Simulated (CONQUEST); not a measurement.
This CONQUEST 1.3 run on TiTc needs a look.

The input Conquest_input:

```
IO.Title TiTc
IO.Coordinates coords.dat
IO.FractionalAtomicCoords T
IO.Iprint 2
IO.Iprint_init 1
General.NumberOfSpecies 2
General.PseudopotentialType hamann
General.FunctionalType 1
General.DifferentFunctional T
AtomMove.TypeOfRun static
AtomMove.FullStress T
Grid.GridCutoff 100
DM.SolutionMethod diagon
Diag.MPMesh T
Diag.GammaCentred T
Diag.MPMeshX 1
Diag.MPMeshY 1
Diag.MPMeshZ 1
Diag.kT 0.00367493
minE.SCTolerance 1e-6
SC.MaxIters 80
IO.AtomChargeOutput T
%block ChemicalSpeciesLabel
1 98.910 Tc
2 47.880 Ti
%endblock
```

coords.dat

```
    5.8770482476     0.0000000000     0.0000000000
    0.0000000000     5.8770482476     0.0000000000
    0.0000000000     0.0000000000     5.8770482476
2
  0.0000000000   0.0000000000   0.0000000000 1 T T T
  0.5000000000   0.5000000000   0.5000000000 2 T T T
```

Potentials or basis: PseudoDojo NC LDA, SZP, grid cutoff 100 Ha.

Command:

```console
$ Conquest
```

Output:

```text
Simulation cell dimensions:     5.8770 a0 x     5.8770 a0 x     5.8770 a0

      Atomic coordinates (a0)
         Atom         X         Y         Z  Species
            1    0.0000    0.0000    0.0000        1
            2    2.9385    2.9385    2.9385        2

         Monkhorst-Pack mesh:   1 x   1 x   1 gamma-centred
        This calculation includes non-local pseudopotentials,
         with a maximum core radius of      8.12936695

    Job title: TiTc
    Job to be run: static calculation

    Ground state search:
      Support functions represented with PAO basis
      1:1 PAO to SF mapping
      Non-spin-polarised electrons
      Solving for the K matrix using diagonalisation
      Using Fermi-Dirac smearing

    Integration grid size:     32 x   32 x   32

    Integration grid spacing:  0.184 a0 x 0.184 a0 x 0.184 a0

    Number of species:  2
    --------------------------------------------------------
[... 73 lines left out ...]
          Total number of electrons        :        27.000028797117448
    PulayMixSC: Pulay iteration     8 residual:              0.17766E-06
    PulayMixSC: Reached SCF tolerance of  0.17766E-06 after      8 iterations
      | Number of electrons      =        27.000029
[... 1 line left out ...]
      |  screened ion-ion energy =      -110.791929831347048 Ha
      |  Ha correction           =        -0.585181609039902 Ha
      |  XC correction           =        -0.065977324870442 Ha
      | GS Energy as E-(1/2)TS   =      -144.489768631667090 Ha
      | Free Energy as E-TS      =      -144.494735976232192 Ha
      |* Harris-Foulkes energy   =      -144.484801287101988 Ha
      |* DFT total energy        =      -144.484801287045684 Ha
      |  estimated accuracy      =        -0.000000000056303 Ha

    force: Forces on atoms (Ha/a0)
    force:  Atom   X              Y              Z
    force:     1   0.0000000000   0.0000000000  -0.0000000000
    force:     2   0.0000000000   0.0000000000  -0.0000000000

    force: Maximum force :        0.00000000(Ha/a0) on atom         1 in z direction
    force: Force Residual:        0.00000000 Ha/a0
    force: Total stress:         40.10671200    -0.00000000     0.00000000 GPa
                            -0.00000000    40.10671200     0.00000000
                             0.00000000     0.00000000    40.10671200
    force: Average pressure:    -40.10671200 GPa

    force: Finished force
    get_E_and_F: Change in energy during last step of electronic optimisation:  0.33722E-08

    BIBLIOGRAPHY: Please consider citing the following references in the conquest.bib file

    CONQUEST:         Bowler2002pt, Miyazaki2004, Nakata2020
    Basis:            Bowler2019
    DM:               Bowler:2006xr
    Pseudopotentials: Hamann2013, Bowler2019
    XC functional:    Perdew1981

    Warnings written to file Conquest_warnings; please check
```

**Question.** What happened, and what is wrong with the input?

**Answer.** The calculation finished and met its thresholds. The input holds a flaw that was put in on purpose: one k-point for a small cell (Diag.MPMeshX = 1; Diag.MPMeshY = 1; Diag.MPMeshZ = 1). The program doesn't stop on it, so the numbers can't be trusted though the run ends normally.

Time and hardware: the LDA-PZ single point behind this needed 12 s (wall time) on one thread of AMD EPYC 9R45 (Zen 5). The host was shared with other jobs.
